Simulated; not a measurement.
# ZrZnF6: a jump into a vacancy on the F sites, part 3 of 4

The task, for ZrZnF6: find the energy that an atom of F needs to jump into a neighbouring vacancy.

DFT PBE, scalar-relativistic, plane waves, PAW. Earlier steps stand in the parts before.

## 7. Relaxing the state after the jump

File input.yaml:

```yaml
crystal:
  lattice:
    - [0.0, -4.075466627, 4.075466627]
    - [0.0, 4.075466627, 4.075466627]
    - [-8.1509332541, 0.0, 0.0]
  atoms:
    - { symbol: Zr, position: [0.5, 0.5, 0.5] }
    - { symbol: Zr, position: [0.0, 0.0, 0.0] }
    - { symbol: Zn, position: [0.0, 0.0, 0.5] }
    - { symbol: Zn, position: [0.5, 0.5, 0.0] }
    - { symbol: F, position: [0.5, 0.5, 0.2517217967] }
    - { symbol: F, position: [0.0, 0.0, 0.2482782033] }
    - { symbol: F, position: [0.5, 0.5, 0.7482782033] }
    - { symbol: F, position: [0.2517217967, 0.7482782033, 0.5] }
    - { symbol: F, position: [0.7517217967, 0.2482782033, 0.0] }
    - { symbol: F, position: [0.7482782033, 0.2517217967, 0.5] }
    - { symbol: F, position: [0.0, 1.0, -0.2482782033] }
    - { symbol: F, position: [0.7482782033, 0.7482782033, 0.5] }
    - { symbol: F, position: [0.2482782033, 0.2482782033, 1.0] }
    - { symbol: F, position: [0.2517217967, 0.2517217967, 0.5] }
    - { symbol: F, position: [0.7517217967, 0.7517217967, 0.0] }
total_charge: 1
basis:
  ecutwfc: 420
kpoints:
  mp_grid: { grid: [4, 4, 2] }
hamiltonian:
  xc: pbe
scf:
  occupations: { method: gaussian, width: 0.05 }
output:
  forces: true
  stress: true
  eigenvalues: true
relax:
  adjacent_minimum: "off"
  f_tol: 0.02
  max_steps: 50
```

Run with:

```sh
$ dft run input.yaml --threads 4 --pin off --max-ram 9216MiB --backend cpu --events-out ev --progress --plain --runs-dir out
```

What it wrote:

```text
Warning: output.stress: scf.convergence.dr2_threshold = 1e-7 eV (the SCF's general default) is looser than the 1.5e-9 eV advised for a printed stress (1e-10 eV for each atom of the cell: 15). What an SCF threshold leaves in a stress goes as its square root, and in the free energy as the threshold itself, and one threshold admits the most on a small cell: of the crystals measured, under no hybrid functional and no lock of the moments, on runs that ended without the residual-converged pass, on stresses that held no estimate of that error, the worst erred by over 100 MPa in a component at 1e-7 eV an atom and by under 5 at 1e-10. Every solve of this run answers to scf.convergence.dr2_threshold, and the tensor of one is reported: a single SCF on the reported geometry and on this run's grids (its basis.xc_grid and basis.ecutrho_ratio typed), with scf.convergence.dr2_threshold at 1.5e-9 eV or tighter, prints it and tightens no other solve. Else set scf.convergence.dr2_threshold to 1.5e-9 eV or tighter. The threshold is an SCF's pass mark: one that does not reach it within its budget of iterations ends unconverged, or closes short of it on a stop that the run arms, and scf.convergence.dr2_threshold's page says what that costs each kind of run
Warning: RAYON_NUM_THREADS=4 ignored (pool sized by the plan → 4); use --threads N
Engine: dft, aarch64-unknown-linux-gnu
Pseudopotentials: kind: paw
Pseudopotential: Zr, paw, valence charge 12, recommended cutoff 420 eV (normal), Zr.paw
Pseudopotential: Zn, paw, valence charge 12, recommended cutoff 420 eV (normal), Zn.paw
Pseudopotential: F, paw, valence charge 7, recommended cutoff 420 eV (normal), F.paw
Functional definition: PBE
  parameter kappa = 0.804
  parameter beta = 0.06672455060314922
  exchange = pbe_x(kappa = kappa, mu = beta*pi^2/3)
  correlation = pbe_c(beta = beta)
Crystal: 15 atoms, lattice volume = 270.765 Å³
Basis set: ecut = 420 eV, 5335 PW (Γ), exchange–correlation on 80×80×120 points (8 copies of the dense FFT grid, shifted against one another)
Bands: 77, of which v1, the nominal top of the filled ones, is band 62 counted from 1 (61 counted from 0)
Symmetry: 4 space group operations
Space group: Amm2 (ITA 38), of the structure as read, at distance tolerance 6.5e-5 Å
k-points: 14 of 32 (time reversal used)
Non-local potential: Zr, projectors of the file, l = 0: 3, l = 1: 2, l = 2: 2, l = 3: 2
Non-local potential: Zn, projectors of the file, l = 0: 2, l = 1: 2, l = 2: 3, l = 3: 1
Non-local potential: F, projectors of the file, l = 0: 2, l = 1: 2, l = 2: 1
PAW form: soft (Blöchl's): semilocal exchange-correlation on the pseudo side does not see the compensation charge
PAW one-centre angular grid: Zr, 590 points (default); XC on 64 Gauss nodes
PAW one-centre angular grid: Zn, 590 points (default); XC on 64 Gauss nodes
PAW one-centre angular grid: F, 110 points (default); XC on 64 Gauss nodes
Initial density: superposition of atomic densities (neutral atoms scaled as one to the charged cell's electrons: chi_scale 0, normalization atom), corrected by the library's trained network
Initial wavefunctions: pseudopotential atomic-orbital guess
Functional: x = pbe(κ = 0.804, μ = 0.2195149727645171), c = pbe(β = 0.06672455060314922)
SCF iter   1: F=—  HF=-23917.414165 eV  |F-HF|=—  |Δ(HF+E_count)|=         —  Δρ=3.05e-2  dr2=2.42e0  ethr=1.77e-3  ⟨swp⟩=6.0  Hψ=4084  notcnv=0  defer=5
preconditioner: auto → Resta (q_TF=auto, 2.395 Å⁻¹)  ε∞=3.5  [insulator: Δε(μ)=5.125 eV  Ē_g=15.753 eV  σ=0.050 eV  W_gap=1.00  n_scr=58 (ndim 8)  ℏωp=24.7 eV  f_vac=0.310  D(μ)=0.00/eV (n_scr^D=0)  ε∞_Penn≈3.5]
SCF iter   2: F=—  HF=-23916.754501 eV  |F-HF|=—  |Δ(HF+E_count)|=   6.60e-1  Δρ=8.93e-3  dr2=4.30e-1  ethr=1.77e-3  ⟨swp⟩=2.0  Hψ=1972  notcnv=0  defer=85
SCF iter   3: F=—  HF=-23916.652360 eV  |F-HF|=—  |Δ(HF+E_count)|=   1.02e-1  Δρ=4.35e-3  dr2=1.94e-1  ethr=3.47e-4  ⟨swp⟩=2.0  Hψ=1718  notcnv=0  defer=85
SCF iter   4: F=—  HF=-23916.612563 eV  |F-HF|=—  |Δ(HF+E_count)|=   3.98e-2  Δρ=2.31e-3  dr2=1.70e-2  ethr=1.57e-4  ⟨swp⟩=2.8  Hψ=2019  notcnv=0  defer=113
SCF iter   5: F=—  HF=-23916.619122 eV  |F-HF|=—  |Δ(HF+E_count)|=   6.56e-3  Δρ=2.53e-3  dr2=1.15e-2  ethr=1.37e-5  ⟨swp⟩=2.0  Hψ=1824  notcnv=0  defer=113
SCF iter   6: F=—  HF=-23916.615938 eV  |F-HF|=—  |Δ(HF+E_count)|=   3.18e-3  Δρ=3.01e-4  dr2=2.99e-4  ethr=9.24e-6  ⟨swp⟩=2.0  Hψ=1847  notcnv=0  defer=113
SCF iter   7: F=—  HF=-23916.615879 eV  |F-HF|=—  |Δ(HF+E_count)|=   5.95e-5  Δρ=1.98e-4  dr2=8.86e-5  ethr=2.41e-7  ⟨swp⟩=2.0  Hψ=1604  notcnv=0  defer=113
SCF iter   8: F=—  HF=-23916.615877 eV  |F-HF|=—  |Δ(HF+E_count)|=   1.93e-6  Δρ=1.32e-4  dr2=2.90e-5  ethr=7.15e-8  ⟨swp⟩=2.0  Hψ=1709  notcnv=0  defer=113
SCF iter   9: F=-23916.615865 eV  HF=-23916.615867 eV  |F-HF|=1.16e-6  |Δ(HF+E_count)|=   1.01e-5  Δρ=3.41e-5  dr2=2.78e-6  ethr=8.06e-9  ⟨swp⟩=10.9  Hψ=4833  notcnv=0
SCF 1 converged in 9 iterations: F = -23916.615865 eV  dr2 = 2.78e-6
relax step   1: F+E_penalty+E_count = -23916.61586545 eV  Δ(F+E_penalty+E_count) = +0.000e0 eV  max|allowed force component| = 3.160e0 eV/Å  Δτ_max = 0.0000 Å  (9 SCF iters, dr2 threshold 1.00e-5 eV, accepted)
Initial density: handed on by an earlier stage of this run
Initial wavefunctions: those handed on with the density
iter 1 solved again at ethr=1.71e-4 eV; its pass at ethr=3.10e-3 eV (dr2=2.12e-1 eV) is discarded
SCF iter   1: F=—  HF=-23917.170413 eV  |F-HF|=—  |Δ(HF+E_count)|=         —  Δρ=1.21e-2  dr2=2.14e-1  ethr=1.71e-4  ⟨swp⟩=1.0  Hψ=3917  notcnv=0  defer=102
preconditioner: auto → Resta (q_TF=auto, 2.395 Å⁻¹)  ε∞=3.6  [insulator: Δε(μ)=3.864 eV  Ē_g=15.417 eV  σ=0.050 eV  W_gap=1.00  n_scr=58 (ndim 8)  ℏωp=24.7 eV  f_vac=0.343  D(μ)=0.00/eV (n_scr^D=0)  ε∞_Penn≈3.6]
SCF iter   2: F=—  HF=-23917.104680 eV  |F-HF|=—  |Δ(HF+E_count)|=   6.57e-2  Δρ=5.48e-3  dr2=4.10e-2  ethr=1.71e-4  ⟨swp⟩=3.0  Hψ=1982  notcnv=0  defer=102
SCF iter   3: F=—  HF=-23917.091281 eV  |F-HF|=—  |Δ(HF+E_count)|=   1.34e-2  Δρ=1.49e-3  dr2=4.57e-3  ethr=3.31e-5  ⟨swp⟩=2.1  Hψ=2046  notcnv=0  defer=93
SCF iter   4: F=—  HF=-23917.090089 eV  |F-HF|=—  |Δ(HF+E_count)|=   1.19e-3  Δρ=5.05e-4  dr2=1.12e-3  ethr=3.68e-6  ⟨swp⟩=2.1  Hψ=1749  notcnv=0  defer=85
SCF iter   5: F=—  HF=-23917.089935 eV  |F-HF|=—  |Δ(HF+E_count)|=   1.54e-4  Δρ=2.86e-4  dr2=2.48e-4  ethr=9.03e-7  ⟨swp⟩=2.0  Hψ=1477  notcnv=0  defer=85
SCF iter   6: F=—  HF=-23917.089880 eV  |F-HF|=—  |Δ(HF+E_count)|=   5.50e-5  Δρ=1.27e-4  dr2=4.91e-5  ethr=8.06e-8  ⟨swp⟩=9.0  Hψ=4877  notcnv=0
SCF iter   7: F=-23917.089870 eV  HF=-23917.089870 eV  |F-HF|=8.89e-7  |Δ(HF+E_count)|=   9.61e-6  Δρ=3.11e-5  dr2=4.60e-6  ethr=3.96e-8  ⟨swp⟩=6.0  Hψ=3745  notcnv=0
SCF 2 converged in 7 iterations: F = -23917.089870 eV  dr2 = 4.60e-6
relax step   2: F+E_penalty+E_count = -23917.08986956 eV  Δ(F+E_penalty+E_count) = -4.740e-1 eV  max|allowed force component| = 6.074e-1 eV/Å  Δτ_max = 0.1110 Å  (7 SCF iters, dr2 threshold 1.00e-4 eV, accepted)
SCF iter   1: F=—  HF=-23917.252507 eV  |F-HF|=—  |Δ(HF+E_count)|=         —  Δρ=9.43e-3  dr2=1.02e-1  ethr=2.67e-3  ⟨swp⟩=3.6  Hψ=2616  notcnv=0  defer=83
preconditioner: auto → Resta (q_TF=auto, 2.395 Å⁻¹)  ε∞=3.6  [insulator: Δε(μ)=4.296 eV  Ē_g=15.445 eV  σ=0.050 eV  W_gap=1.00  n_scr=58 (ndim 8)  ℏωp=24.7 eV  f_vac=0.343  D(μ)=0.00/eV (n_scr^D=0)  ε∞_Penn≈3.6]
SCF iter   2: F=—  HF=-23917.227948 eV  |F-HF|=—  |Δ(HF+E_count)|=   2.46e-2  Δρ=4.43e-3  dr2=2.12e-2  ethr=8.21e-5  ⟨swp⟩=2.0  Hψ=1967  notcnv=0  defer=85
SCF iter   3: F=—  HF=-23917.224614 eV  |F-HF|=—  |Δ(HF+E_count)|=   3.33e-3  Δρ=1.43e-3  dr2=4.13e-3  ethr=1.71e-5  ⟨swp⟩=2.0  Hψ=1958  notcnv=0  defer=85
SCF iter   4: F=—  HF=-23917.223962 eV  |F-HF|=—  |Δ(HF+E_count)|=   6.52e-4  Δρ=3.91e-4  dr2=6.98e-4  ethr=3.33e-6  ⟨swp⟩=2.0  Hψ=1691  notcnv=0  defer=85
SCF iter   5: F=—  HF=-23917.223821 eV  |F-HF|=—  |Δ(HF+E_count)|=   1.41e-4  Δρ=1.53e-4  dr2=9.17e-5  ethr=5.63e-7  ⟨swp⟩=2.2  Hψ=1593  notcnv=0  defer=85
SCF iter   6: F=—  HF=-23917.223805 eV  |F-HF|=—  |Δ(HF+E_count)|=   1.54e-5  Δρ=1.40e-4  dr2=4.00e-5  ethr=1.86e-8  ⟨swp⟩=10.5  Hψ=4894  notcnv=0
SCF iter   7: F=-23917.223794 eV  HF=-23917.223795 eV  |F-HF|=8.75e-7  |Δ(HF+E_count)|=   1.02e-5  Δρ=2.70e-5  dr2=2.30e-6  ethr=1.86e-8  ⟨swp⟩=6.0  Hψ=4233  notcnv=0
SCF 3 converged in 7 iterations: F = -23917.223794 eV  dr2 = 2.30e-6
relax step   3: F+E_penalty+E_count = -23917.22379427 eV  Δ(F+E_penalty+E_count) = -1.339e-1 eV  max|allowed force component| = 3.143e-1 eV/Å  Δτ_max = 0.1177 Å  (7 SCF iters, dr2 threshold 2.31e-5 eV, accepted)
[... 9 lines left out ...]
relax step   4: F+E_penalty+E_count = -23917.27885563 eV  Δ(F+E_penalty+E_count) = -5.506e-2 eV  max|allowed force component| = 3.369e-1 eV/Å  Δτ_max = 0.1502 Å  (7 SCF iters, dr2 threshold 6.18e-6 eV, accepted)
[... 9 lines left out ...]
relax step   5: F+E_penalty+E_count = -23917.31728546 eV  Δ(F+E_penalty+E_count) = -3.843e-2 eV  max|allowed force component| = 5.201e-1 eV/Å  Δτ_max = 0.1945 Å  (7 SCF iters, dr2 threshold 3.04e-5 eV, accepted)
[... 7 lines left out ...]
relax step   6: F+E_penalty+E_count = -23917.34130656 eV  Δ(F+E_penalty+E_count) = -2.402e-2 eV  max|allowed force component| = 3.896e-1 eV/Å  Δτ_max = 0.0698 Å  (5 SCF iters, dr2 threshold 1.00e-4 eV, accepted)
[... 10 lines left out ...]
relax step   7: F+E_penalty+E_count = -23917.36791575 eV  Δ(F+E_penalty+E_count) = -2.661e-2 eV  max|allowed force component| = 1.921e-1 eV/Å  Δτ_max = 0.1881 Å  (7 SCF iters, dr2 threshold 8.51e-5 eV, accepted)
[... 8 lines left out ...]
relax step   8: F+E_penalty+E_count = -23917.37244536 eV  Δ(F+E_penalty+E_count) = -4.530e-3 eV  max|allowed force component| = 5.312e-2 eV/Å  Δτ_max = 0.0349 Å  (6 SCF iters, dr2 threshold 8.98e-6 eV, accepted)
SCF iter   1: F=—  HF=-23917.374305 eV  |F-HF|=—  |Δ(HF+E_count)|=         —  Δρ=1.27e-3  dr2=2.06e-3  ethr=8.31e-6  ⟨swp⟩=2.0  Hψ=2118  notcnv=0  defer=84
preconditioner: auto → Resta (q_TF=auto, 2.395 Å⁻¹)  ε∞=3.6  [insulator: Δε(μ)=5.097 eV  Ē_g=15.454 eV  σ=0.050 eV  W_gap=1.00  n_scr=58 (ndim 8)  ℏωp=24.7 eV  f_vac=0.337  D(μ)=0.00/eV (n_scr^D=0)  ε∞_Penn≈3.6]
SCF iter   2: F=—  HF=-23917.373470 eV  |F-HF|=—  |Δ(HF+E_count)|=   8.35e-4  Δρ=5.61e-4  dr2=3.82e-4  ethr=1.66e-6  ⟨swp⟩=2.0  Hψ=1792  notcnv=0  defer=84
SCF iter   3: F=—  HF=-23917.373332 eV  |F-HF|=—  |Δ(HF+E_count)|=   1.39e-4  Δρ=7.48e-5  dr2=9.41e-6  ethr=3.08e-7  ⟨swp⟩=2.0  Hψ=1588  notcnv=0  defer=84
SCF iter   4: F=—  HF=-23917.372810 eV  |F-HF|=—  |Δ(HF+E_count)|=   5.22e-4  Δρ=4.57e-5  dr2=3.78e-6  ethr=7.59e-9  ⟨swp⟩=2.0  Hψ=1848  notcnv=0  defer=84
SCF iter   5: F=—  HF=-23917.372809 eV  |F-HF|=—  |Δ(HF+E_count)|=   2.20e-7  Δρ=1.17e-5  dr2=3.64e-7  ethr=3.05e-9  ⟨swp⟩=2.0  Hψ=1679  notcnv=0  defer=84
SCF iter   6: F=—  HF=-23917.372809 eV  |F-HF|=—  |Δ(HF+E_count)|=   1.09e-8  Δρ=7.48e-6  dr2=1.33e-7  ethr=8.06e-11  ⟨swp⟩=9.0  Hψ=4243  notcnv=0
SCF iter   7: F=-23917.372809 eV  HF=-23917.372809 eV  |F-HF|=1.62e-9  |Δ(HF+E_count)|=   2.82e-8  Δρ=1.26e-6  dr2=8.17e-9  ethr=8.06e-11  ⟨swp⟩=4.0  Hψ=3436  notcnv=0
SCF 9 converged in 7 iterations: F = -23917.372809 eV  dr2 = 8.17e-9
relax step   9: F+E_penalty+E_count = -23917.37280935 eV  Δ(F+E_penalty+E_count) = -3.640e-4 eV  max|allowed force component| = 1.076e-2 eV/Å  Δτ_max = 0.0077 Å  (7 SCF iters, accepted)
SCF converged after 7 iterations
Free energy (F): -23917.372809 eV
Harris-Foulkes:  -23917.372809 eV  (|F-HF|=1.62e-9)
Internal energy: -23917.372809 eV  (E = F + TS)
E sigma→0 (E₀):  -23917.372809 eV
Fermi energy:    2.378868 eV
--- Per-component energies (eV) ---
  E_band       = -1149.518998
  E_kinetic    = 3176.009406
  E_local      = -15047.391234  (includes V_loc(G=0)·N_el)
  E_nonlocal   = 2203.277212
  E_hartree    = 5907.356113
  E_xc         = -1459.061698
  E_vxc        = -1588.900040  (∫ρ·V_xc dr)
  E_paw        = -11783.606771  (= ΣΔE_a)
  E_vpaw       = -1707.248924  (= ΣTr[D̂ρ^β])
  E_aug_tail   = 0.022046  (compensation charges beyond the density's cutoff)
  E_ewald      = -6913.977883
  E_smearing   = -0.000000  (= −TS)
  E_closure    = 0.000000  (closes the sum)
  E_deformation_potential = 9.219421  (in the stress; not in F)
  Σ components = -23917.372809   (vs F -23917.372809, Δ=0.00e0)
--- Forces (eV/Å), atoms counted from 1 ---
  atom   1  Zr     0.00000000    -0.01075781     0.00000000
  atom   2  Zr     0.00000000     0.00416315     0.00000000
  atom   3  Zn     0.00000000    -0.00110722     0.00000000
  atom   4  Zn     0.00000000    -0.00047796     0.00000000
  atom   5  F      0.00693460     0.00198268    -0.00000000
  atom   6  F      0.00213525    -0.00004329     0.00000000
  atom   7  F     -0.00693460     0.00198268    -0.00000000
  atom   8  F      0.00000000     0.00630577     0.00000000
  atom   9  F      0.00000000    -0.00267996     0.00000000
  atom  10  F      0.00000000     0.00135767     0.00000000
  atom  11  F     -0.00213525    -0.00004329     0.00000000
  atom  12  F      0.00000000     0.00088769     0.00346699
  atom  13  F      0.00000000    -0.00123902    -0.00033230
  atom  14  F      0.00000000     0.00088769    -0.00346699
  atom  15  F      0.00000000    -0.00123902     0.00033230
  max |Σ_I F_I| component: 2.03e-5 eV/Å
--- Stress (GPa, compression-positive) ---
       -2.296177       0.000000       0.000000
        0.000000       1.185219       0.000000
        0.000000       0.000000      -3.172020
  P = ⅓ Tr σ = -1.4277 GPa (-14.277 kbar)
--- Band table (eV; the first three rows and the last of 14) ---
  k-point 0: bands = ["-47.4254", "-46.9745", "-26.1682", "-26.0648", "-25.8011", "-25.3734", "-25.3605", "-25.3479", "-21.3104", "-20.8824", "-20.5805", "-20.4706", "-20.4167", "-20.2818", "-20.1454", "-19.9883", "-19.8073", "-19.6459", "-19.6442", "-5.0571", "-4.9488", "-4.7172", "-4.5202", "-4.4906", "-3.9026", "-3.8115", "-3.7358", "-3.5863", "-3.4052", "-3.3531", "-3.2507", "-3.1146", "-3.0157", "-2.7853", "-2.7182", "-2.5120", "-2.4802", "-2.4798", "-2.3215", "-2.2401", "-2.1758", "-1.9866", "-1.9033", "-1.8739", "-1.8518", "-1.7577", "-1.6766", "-1.6370", "-1.4700", "-1.4324", "-1.3802", "-1.3443", "-1.2911", "-1.2830", "-1.2167", "-1.1068", "-1.1026", "-1.0410", "-1.0355", "-0.7001", "-0.6893", "-0.4827", "4.9250", "5.5515", "5.8514", "6.0008", "6.2039", "6.2090", "6.2137", "6.6428", "7.1650", "8.6964", "9.1566", "9.6826", "9.7506", "9.8929", "10.6541"]
  k-point 1: bands = ["-47.4254", "-46.9745", "-26.1682", "-26.0650", "-25.8011", "-25.3734", "-25.3605", "-25.3489", "-21.3039", "-20.8714", "-20.5292", "-20.4970", "-20.4482", "-20.2822", "-20.1454", "-19.9842", "-19.8280", "-19.6442", "-19.6431", "-5.0523", "-4.8589", "-4.6000", "-4.4961", "-4.1287", "-3.9526", "-3.9046", "-3.6961", "-3.5817", "-3.5302", "-3.4861", "-3.3537", "-3.2697", "-3.1077", "-2.8823", "-2.6664", "-2.5588", "-2.5009", "-2.4784", "-2.3515", "-2.2954", "-2.2318", "-2.0380", "-2.0260", "-1.8529", "-1.8388", "-1.7953", "-1.6990", "-1.6085", "-1.5260", "-1.4373", "-1.4124", "-1.3148", "-1.1704", "-1.1153", "-1.1127", "-1.0832", "-1.0311", "-1.0284", "-0.8817", "-0.7868", "-0.6841", "-0.4828", "5.2449", "5.5482", "5.8563", "5.9185", "6.1811", "6.1854", "6.2136", "6.7706", "7.2451", "8.0939", "8.6438", "9.8652", "9.8913", "10.1992", "10.4508"]
  k-point 2: bands = ["-47.4253", "-46.9745", "-26.1684", "-26.0648", "-25.8017", "-25.3744", "-25.3609", "-25.3479", "-21.3085", "-20.8620", "-20.5696", "-20.4684", "-20.3971", "-20.3129", "-20.1471", "-19.9883", "-19.8072", "-19.7033", "-19.6118", "-5.0756", "-4.8144", "-4.6269", "-4.3308", "-4.2934", "-3.8268", "-3.8214", "-3.7556", "-3.5517", "-3.5226", "-3.3715", "-3.2513", "-3.1323", "-3.0208", "-3.0125", "-2.9050", "-2.7588", "-2.6063", "-2.5269", "-2.4659", "-2.2648", "-2.2089", "-2.0587", "-1.9875", "-1.9593", "-1.9126", "-1.7547", "-1.6345", "-1.5619", "-1.4853", "-1.4179", "-1.3540", "-1.3062", "-1.2947", "-1.2698", "-1.1042", "-1.0643", "-1.0567", "-1.0563", "-0.7485", "-0.7034", "-0.5929", "-0.5050", "5.2511", "5.5482", "5.8497", "6.1639", "6.2117", "6.2138", "6.3475", "6.6551", "6.9515", "8.6352", "9.1607", "9.3695", "9.5210", "9.6467", "10.1753"]
  k-point 13: bands = ["-47.4253", "-46.9745", "-26.1687", "-26.0650", "-25.8022", "-25.3747", "-25.3618", "-25.3488", "-21.3076", "-20.8641", "-20.5254", "-20.4761", "-20.4526", "-20.2887", "-20.1489", "-19.9842", "-19.8285", "-19.6473", "-19.6462", "-5.1289", "-4.8359", "-4.7818", "-4.3752", "-4.1288", "-3.9467", "-3.6856", "-3.6597", "-3.5938", "-3.5505", "-3.5046", "-3.1562", "-3.0395", "-2.9317", "-2.8504", "-2.7778", "-2.6546", "-2.6309", "-2.4917", "-2.3944", "-2.2747", "-2.1146", "-2.0323", "-2.0105", "-1.8554", "-1.8541", "-1.8061", "-1.6769", "-1.6539", "-1.6519", "-1.3833", "-1.3768", "-1.3592", "-1.3083", "-1.2918", "-1.2867", "-1.0994", "-1.0422", "-0.8886", "-0.8796", "-0.7889", "-0.7693", "-0.7034", "5.4573", "5.5505", "5.8592", "5.8664", "6.1875", "6.1905", "6.3482", "6.8554", "7.3925", "8.7493", "9.0757", "9.0861", "9.4928", "10.1120", "10.1206"]
--- Relaxed structure (9 steps of the walk, 9 accepted, 0 SCFs on fresh bases) ---
  F+E_penalty+E_count = -23917.37280935 eV   max|allowed force component| = 1.076e-2 eV/Å
  atoms:
    - { symbol: Zr, position: [0.5101755988302212, 0.48982440116977866, 0.49999999999999994] }
    - { symbol: Zr, position: [-0.03866462483240598, 0.03866462483240598, 6.207399791576816e-20] }
    - { symbol: Zn, position: [0.01722801341908309, -0.01722801341908309, 0.49999999999999994] }
    - { symbol: Zn, position: [0.48191379400466267, 0.5180862059953373, 6.207399791576816e-20] }
    - { symbol: F, position: [0.4910998311124437, 0.5089001688875562, 0.24815592326736982] }
    - { symbol: F, position: [0.06337568802359422, -0.06337568802359422, 0.21614679799644063] }
    - { symbol: F, position: [0.4910998311124437, 0.5089001688875562, 0.7518440767326303] }
    - { symbol: F, position: [0.2626231903896132, 0.7373768096103868, 0.49999999999999994] }
    - { symbol: F, position: [0.7238332738480571, 0.27616672615194277, 6.207399791576816e-20] }
    - { symbol: F, position: [0.763707689120475, 0.2362923108795248, 0.49999999999999994] }
    - { symbol: F, position: [0.06337568802359428, 0.9366243119764056, -0.21614679799644063] }
    - { symbol: F, position: [0.7640517823144215, 0.7372348630773427, 0.49999999999999994] }
    - { symbol: F, position: [0.19851818617475722, 0.30338128176361884, 0.9999999999999999] }
    - { symbol: F, position: [0.2627651369226572, 0.23594821768557825, 0.49999999999999994] }
    - { symbol: F, position: [0.6966187182363811, 0.8014818138252428, 6.207399791576816e-20] }
```

Run time: 72 s. Hardware: 4 threads of Arm Neoverse V1, shared host; peak memory 0.89 GiB.

Relaxation path:

```
step  E - E(step 1) (eV/cell)  largest force component (eV/Å)
   1                   0.0000                          3.1603
   2                  -0.4740                          0.6074
   3                  -0.6079                          0.3143
   4                  -0.6630                          0.3369
   5                  -0.7014                          0.5201
   6                  -0.7254                          0.3896
   7                  -0.7521                          0.1921
   8                  -0.7566                          0.0531
   9                  -0.7569                          0.0108
```

Step 1 is the start.

(Part 3 of 4 ends here.)
